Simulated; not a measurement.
# ScGa3 (Pm-3m): equation of state

Aim: the bulk modulus of ScGa3 (Pm-3m) from energies at several volumes around the relaxed one.

Program: an electronic-structure code. Level of theory: DFT PBE, scalar-relativistic, plane waves, PAW. These are calculated values, not measurements.

**1. The starting structure**

The structure is cubic, space group Pm-3m (No. 221). Conventional cell: a = 4.119 Å, b = 4.119 Å, c = 4.119 Å, α = 90.00°, β = 90.00°, γ = 90.00°. Around Sc (site symmetry m-3m) lie 12 Ga at 2.91 Å. Around Ga (site symmetry 4/mmm) lie 4 Sc at 2.91 Å and 8 Ga at 2.91 Å.

As a file:

```cif
data_structure
_symmetry_space_group_name_H-M 'Pm-3m'
_symmetry_Int_Tables_number 221
_cell_length_a 4.1189
_cell_length_b 4.1189
_cell_length_c 4.1189
_cell_angle_alpha 90.000
_cell_angle_beta 90.000
_cell_angle_gamma 90.000
_cell_volume 69.88
loop_
_atom_site_label
_atom_site_type_symbol
_atom_site_symmetry_multiplicity
_atom_site_Wyckoff_symbol
_atom_site_fract_x
_atom_site_fract_y
_atom_site_fract_z
_atom_site_occupancy
Sc1 Sc 1 a 0.00000 0.00000 0.00000 1
Ga1 Ga 3 c 0.00000 0.50000 0.50000 1
```

An earlier run at PBE left this cell at 17.469 Å³/atom and 0.01 GPa (10×10×10 mesh).

Volume factors to run: 0.980, 1.020, 0.960, 1.040.

**2. Volume × 0.980**

input.yaml

```yaml
crystal:
  lattice:
    - [4.0912091638, 0.0, 0.0]
    - [0.0, 4.0912091638, 0.0]
    - [0.0, 0.0, 4.0912091638]
  atoms:
    - { symbol: Sc, position: [0.0, 0.0, 0.0] }
    - { symbol: Ga, position: [0.0, 0.5, 0.5] }
    - { symbol: Ga, position: [0.5, 0.0, 0.5] }
    - { symbol: Ga, position: [0.5, 0.5, 0.0] }
basis:
  ecutwfc: 420
  ecutrho_ratio: 4
kpoints:
  mp_grid: { grid: [10, 10, 10] }
hamiltonian:
  xc: pbe
scf:
  occupations: { method: gaussian, width: 0.05 }
output:
  forces: true
  stress: true
  eigenvalues: true
```

Command:

```bash
> dft run input.yaml --threads 2 --pin off --max-ram 5120MiB --backend cpu --events-out ev --progress --plain --runs-dir out
```

The program printed (excerpt; [...] marks lines left out):

```text
Warning: RAYON_NUM_THREADS=2 ignored (pool sized by the plan → 2); use --threads N
[...]
Pseudopotentials: kind: paw
Pseudopotential: Sc, paw, valence charge 11, recommended cutoff 420 eV (normal), Sc.paw
Pseudopotential: Ga, paw, valence charge 13, recommended cutoff 420 eV (normal), Ga.paw
Functional definition: PBE
[...]
Crystal: 4 atoms, lattice volume = 68.479 Å³
Basis set: ecut = 420 eV, 1357 PW (Γ), exchange–correlation on 60×60×60 points (8 copies of the dense FFT grid, shifted against one another)
Bands: 30, of which v1, the nominal top of the filled ones, is band 25 counted from 1 (24 counted from 0)
Symmetry: 48 space group operations
Space group: Pm-3m (ITA 221), of the structure as read, at distance tolerance 4.1e-5 Å
k-points: 56 of 1000
[...]
SCF iter   1: F=—  HF=-13486.849623 eV  |F-HF|=—  |Δ(HF+E_count)|=         —  Δρ=3.23e-3  dr2=2.07e-2  ethr=1.77e-3  ⟨swp⟩=5.8  Hψ=6863  notcnv=0
[...]
SCF iter   7: F=-13486.844659 eV  HF=-13486.844659 eV  |F-HF|=4.74e-9  |Δ(HF+E_count)|=   6.61e-8  Δρ=3.25e-6  dr2=8.73e-9  ethr=2.00e-10  ⟨swp⟩=6.6  Hψ=6412  notcnv=0
[...]
SCF converged after 7 iterations
Free energy (F): -13486.844659 eV
[...]
E sigma→0 (E₀):  -13486.843916 eV
Entropy (-TS):   -0.001487 eV (-0.372 meV/atom)
Fermi energy:    11.984066 eV
[...]
--- Forces (eV/Å), atoms counted from 1 ---
  atom   1  Sc    -0.00000000     0.00000000    -0.00000000
  atom   2  Ga     0.00000000    -0.00000000    -0.00000000
  atom   3  Ga     0.00000000    -0.00000000     0.00000000
  atom   4  Ga     0.00000000    -0.00000000    -0.00000000
[...]
--- Stress (GPa, compression-positive) ---
        1.554278       0.000000       0.000000
        0.000000       1.554278       0.000000
        0.000000       0.000000       1.554278
  P = ⅓ Tr σ = 1.5543 GPa (15.543 kbar)
--- Band table (eV; the first three rows and the last of 56) ---
[...]
```

Wall time 3.6 s (2 threads of Arm Neoverse V1, shared host); peak memory 0.4 GiB.

Result: volume 17.120 Å³/atom, pressure 1.55 GPa, metallic.

**3. Scaling the volume by 1.020**

Edit input.yaml of step 2 so:

```diff
@@ -2,5 +2,5 @@
   lattice:
-    - [4.0912091638, 0.0, 0.0]
-    - [0.0, 4.0912091638, 0.0]
-    - [0.0, 0.0, 4.0912091638]
+    - [4.1461312767, 0.0, 0.0]
+    - [0.0, 4.1461312767, 0.0]
+    - [0.0, 0.0, 4.1461312767]
   atoms:
```

Command:

```bash
> dft run input.yaml --threads 2 --pin off --max-ram 5120MiB --backend cpu --events-out ev --progress --plain --runs-dir out
```

The program printed (excerpt; [...] marks lines left out):

```text
Warning: RAYON_NUM_THREADS=2 ignored (pool sized by the plan → 2); use --threads N
[...]
[... 4 set-up lines as earlier in the session ...]
[...]
Crystal: 4 atoms, lattice volume = 71.274 Å³
Basis set: ecut = 420 eV, 1365 PW (Γ), exchange–correlation on 60×60×60 points (8 copies of the dense FFT grid, shifted against one another)
Bands: 30, of which v1, the nominal top of the filled ones, is band 25 counted from 1 (24 counted from 0)
[... 2 set-up lines as earlier in the session ...]
k-points: 56 of 1000
[...]
SCF iter   1: F=—  HF=-13486.849145 eV  |F-HF|=—  |Δ(HF+E_count)|=         —  Δρ=2.78e-3  dr2=1.60e-2  ethr=1.77e-3  ⟨swp⟩=5.9  Hψ=6894  notcnv=0
[...]
SCF iter   7: F=-13486.845279 eV  HF=-13486.845279 eV  |F-HF|=2.77e-9  |Δ(HF+E_count)|=   7.93e-8  Δρ=8.53e-6  dr2=5.99e-8  ethr=2.00e-10  ⟨swp⟩=5.5  Hψ=7726  notcnv=0
[...]
SCF converged after 7 iterations
Free energy (F): -13486.845279 eV
[...]
E sigma→0 (E₀):  -13486.843882 eV
Entropy (-TS):   -0.002795 eV (-0.699 meV/atom)
Fermi energy:    11.377675 eV
[...]
--- Forces (eV/Å), atoms counted from 1 ---
  atom   1  Sc     0.00000000     0.00000000     0.00000000
  atom   2  Ga     0.00000000     0.00000000     0.00000000
  atom   3  Ga     0.00000000    -0.00000000     0.00000000
  atom   4  Ga     0.00000000    -0.00000000     0.00000000
[...]
--- Stress (GPa, compression-positive) ---
       -1.360312       0.000000       0.000000
        0.000000      -1.360312       0.000000
        0.000000       0.000000      -1.360312
  P = ⅓ Tr σ = -1.3603 GPa (-13.603 kbar)
--- Band table (eV; the first three rows and the last of 56) ---
[...]
```

Run time: 3.7 s. Hardware: 2 threads of Arm Neoverse V1, shared host; peak memory 0.4 GiB.

Read off: volume 17.818 Å³/atom, pressure -1.36 GPa, metallic.

**4. Scaling the volume by 0.960**

Edit input.yaml of step 3 so:

```diff
@@ -2,5 +2,5 @@
   lattice:
-    - [4.1461312767, 0.0, 0.0]
-    - [0.0, 4.1461312767, 0.0]
-    - [0.0, 0.0, 4.1461312767]
+    - [4.0631863037, 0.0, 0.0]
+    - [0.0, 4.0631863037, 0.0]
+    - [0.0, 0.0, 4.0631863037]
   atoms:
```

Command:

```bash
> dft run input.yaml --threads 2 --pin off --max-ram 5120MiB --backend cpu --events-out ev --progress --plain --runs-dir out
```

The program printed (excerpt; [...] marks lines left out):

```text
Warning: RAYON_NUM_THREADS=2 ignored (pool sized by the plan → 2); use --threads N
[...]
[... 4 set-up lines as earlier in the session ...]
[...]
Crystal: 4 atoms, lattice volume = 67.081 Å³
Basis set: ecut = 420 eV, 1357 PW (Γ), exchange–correlation on 60×60×60 points (8 copies of the dense FFT grid, shifted against one another)
Bands: 30, of which v1, the nominal top of the filled ones, is band 25 counted from 1 (24 counted from 0)
[... 2 set-up lines as earlier in the session ...]
k-points: 56 of 1000
[...]
SCF iter   1: F=—  HF=-13486.829039 eV  |F-HF|=—  |Δ(HF+E_count)|=         —  Δρ=3.43e-3  dr2=2.27e-2  ethr=1.77e-3  ⟨swp⟩=5.7  Hψ=6747  notcnv=0
[...]
SCF iter   7: F=-13486.823558 eV  HF=-13486.823558 eV  |F-HF|=2.82e-9  |Δ(HF+E_count)|=   6.63e-8  Δρ=3.00e-6  dr2=6.65e-9  ethr=2.00e-10  ⟨swp⟩=6.4  Hψ=6123  notcnv=0
[...]
SCF converged after 7 iterations
Free energy (F): -13486.823558 eV
[...]
E sigma→0 (E₀):  -13486.823022 eV
Entropy (-TS):   -0.001071 eV (-0.268 meV/atom)
Fermi energy:    12.299986 eV
[...]
--- Forces (eV/Å), atoms counted from 1 ---
  atom   1  Sc    -0.00000000    -0.00000000     0.00000000
  atom   2  Ga     0.00000000     0.00000000    -0.00000000
  atom   3  Ga     0.00000000    -0.00000000     0.00000000
  atom   4  Ga     0.00000000    -0.00000000     0.00000000
[...]
--- Stress (GPa, compression-positive) ---
        3.318740      -0.000000       0.000000
       -0.000000       3.318740       0.000000
        0.000000       0.000000       3.318740
  P = ⅓ Tr σ = 3.3187 GPa (33.187 kbar)
--- Band table (eV; the first three rows and the last of 56) ---
[...]
```

Wall time 3.5 s (2 threads of Arm Neoverse V1, shared host); peak memory 0.39 GiB.

Read off: volume 16.770 Å³/atom, pressure 3.32 GPa, metallic.

**5. Volume × 1.040**

Edit input.yaml of step 4 so:

```diff
@@ -2,5 +2,5 @@
   lattice:
-    - [4.0631863037, 0.0, 0.0]
-    - [0.0, 4.0631863037, 0.0]
-    - [0.0, 0.0, 4.0631863037]
+    - [4.1730549614, 0.0, 0.0]
+    - [0.0, 4.1730549614, 0.0]
+    - [0.0, 0.0, 4.1730549614]
   atoms:
```

Command:

```bash
> dft run input.yaml --threads 2 --pin off --max-ram 5120MiB --backend cpu --events-out ev --progress --plain --runs-dir out
```

The program printed (excerpt; [...] marks lines left out):

```text
Warning: RAYON_NUM_THREADS=2 ignored (pool sized by the plan → 2); use --threads N
[...]
[... 4 set-up lines as earlier in the session ...]
[...]
Crystal: 4 atoms, lattice volume = 72.671 Å³
Basis set: ecut = 420 eV, 1365 PW (Γ), exchange–correlation on 60×60×60 points (8 copies of the dense FFT grid, shifted against one another)
Bands: 30, of which v1, the nominal top of the filled ones, is band 25 counted from 1 (24 counted from 0)
[... 1 set-up line as earlier in the session ...]
Space group: Pm-3m (ITA 221), of the structure as read, at distance tolerance 4.2e-5 Å
k-points: 56 of 1000
[...]
SCF iter   1: F=—  HF=-13486.831335 eV  |F-HF|=—  |Δ(HF+E_count)|=         —  Δρ=2.54e-3  dr2=1.36e-2  ethr=1.77e-3  ⟨swp⟩=5.9  Hψ=6940  notcnv=0
[...]
SCF iter   7: F=-13486.827985 eV  HF=-13486.827985 eV  |F-HF|=1.92e-9  |Δ(HF+E_count)|=   5.49e-8  Δρ=8.76e-6  dr2=5.53e-8  ethr=2.00e-10  ⟨swp⟩=5.3  Hψ=7577  notcnv=0
[...]
SCF converged after 7 iterations
Free energy (F): -13486.827985 eV
[...]
E sigma→0 (E₀):  -13486.826467 eV
Entropy (-TS):   -0.003035 eV (-0.759 meV/atom)
Fermi energy:    11.096200 eV
[...]
--- Forces (eV/Å), atoms counted from 1 ---
  atom   1  Sc    -0.00000000     0.00000000    -0.00000000
  atom   2  Ga     0.00000000     0.00000000     0.00000000
  atom   3  Ga     0.00000000    -0.00000000     0.00000000
  atom   4  Ga     0.00000000    -0.00000000     0.00000000
[...]
--- Stress (GPa, compression-positive) ---
       -2.590431       0.000000       0.000000
        0.000000      -2.590431       0.000000
        0.000000       0.000000      -2.590431
  P = ⅓ Tr σ = -2.5904 GPa (-25.904 kbar)
--- Band table (eV; the first three rows and the last of 56) ---
[...]
```

Wall time 3.7 s (2 threads of Arm Neoverse V1, shared host); peak memory 0.4 GiB.

In short: volume 18.168 Å³/atom, pressure -2.59 GPa, metallic.

**6. Energy and pressure against volume**

Energies have the smearing extrapolated to zero and count from the lowest point.

| volume (Å³/atom) | energy (meV/atom) | pressure (GPa) | gap (eV) |
| --- | --- | --- | --- |
| 16.770 | 6.80 | 3.32 | metal |
| 17.120 | 1.58 | 1.55 | metal |
| 17.469 | 0.00 | 0.01 | metal |
| 17.818 | 1.59 | -1.36 | metal |
| 18.168 | 5.94 | -2.59 | metal |

volume (Å³/atom), energy (meV/atom) and a bar:
```
    16.77        6.8 ##############################
    17.12        1.6 #######
    17.47        0.0 
    17.82        1.6 #######
    18.17        5.9 ##########################
```

**7. What came out**

| quantity | value |
| --- | --- |
| V0 | 17.461 Å³/atom |
| B0 | 73 GPa |
| scatter of the fit | 0.001 meV/atom |

In words: A third-order Birch–Murnaghan fit puts the minimum at 17.46 Å³/atom with a bulk modulus of 73 GPa. One per cent of compression takes about 0.73 GPa. These are values at 0 K without zero-point motion.
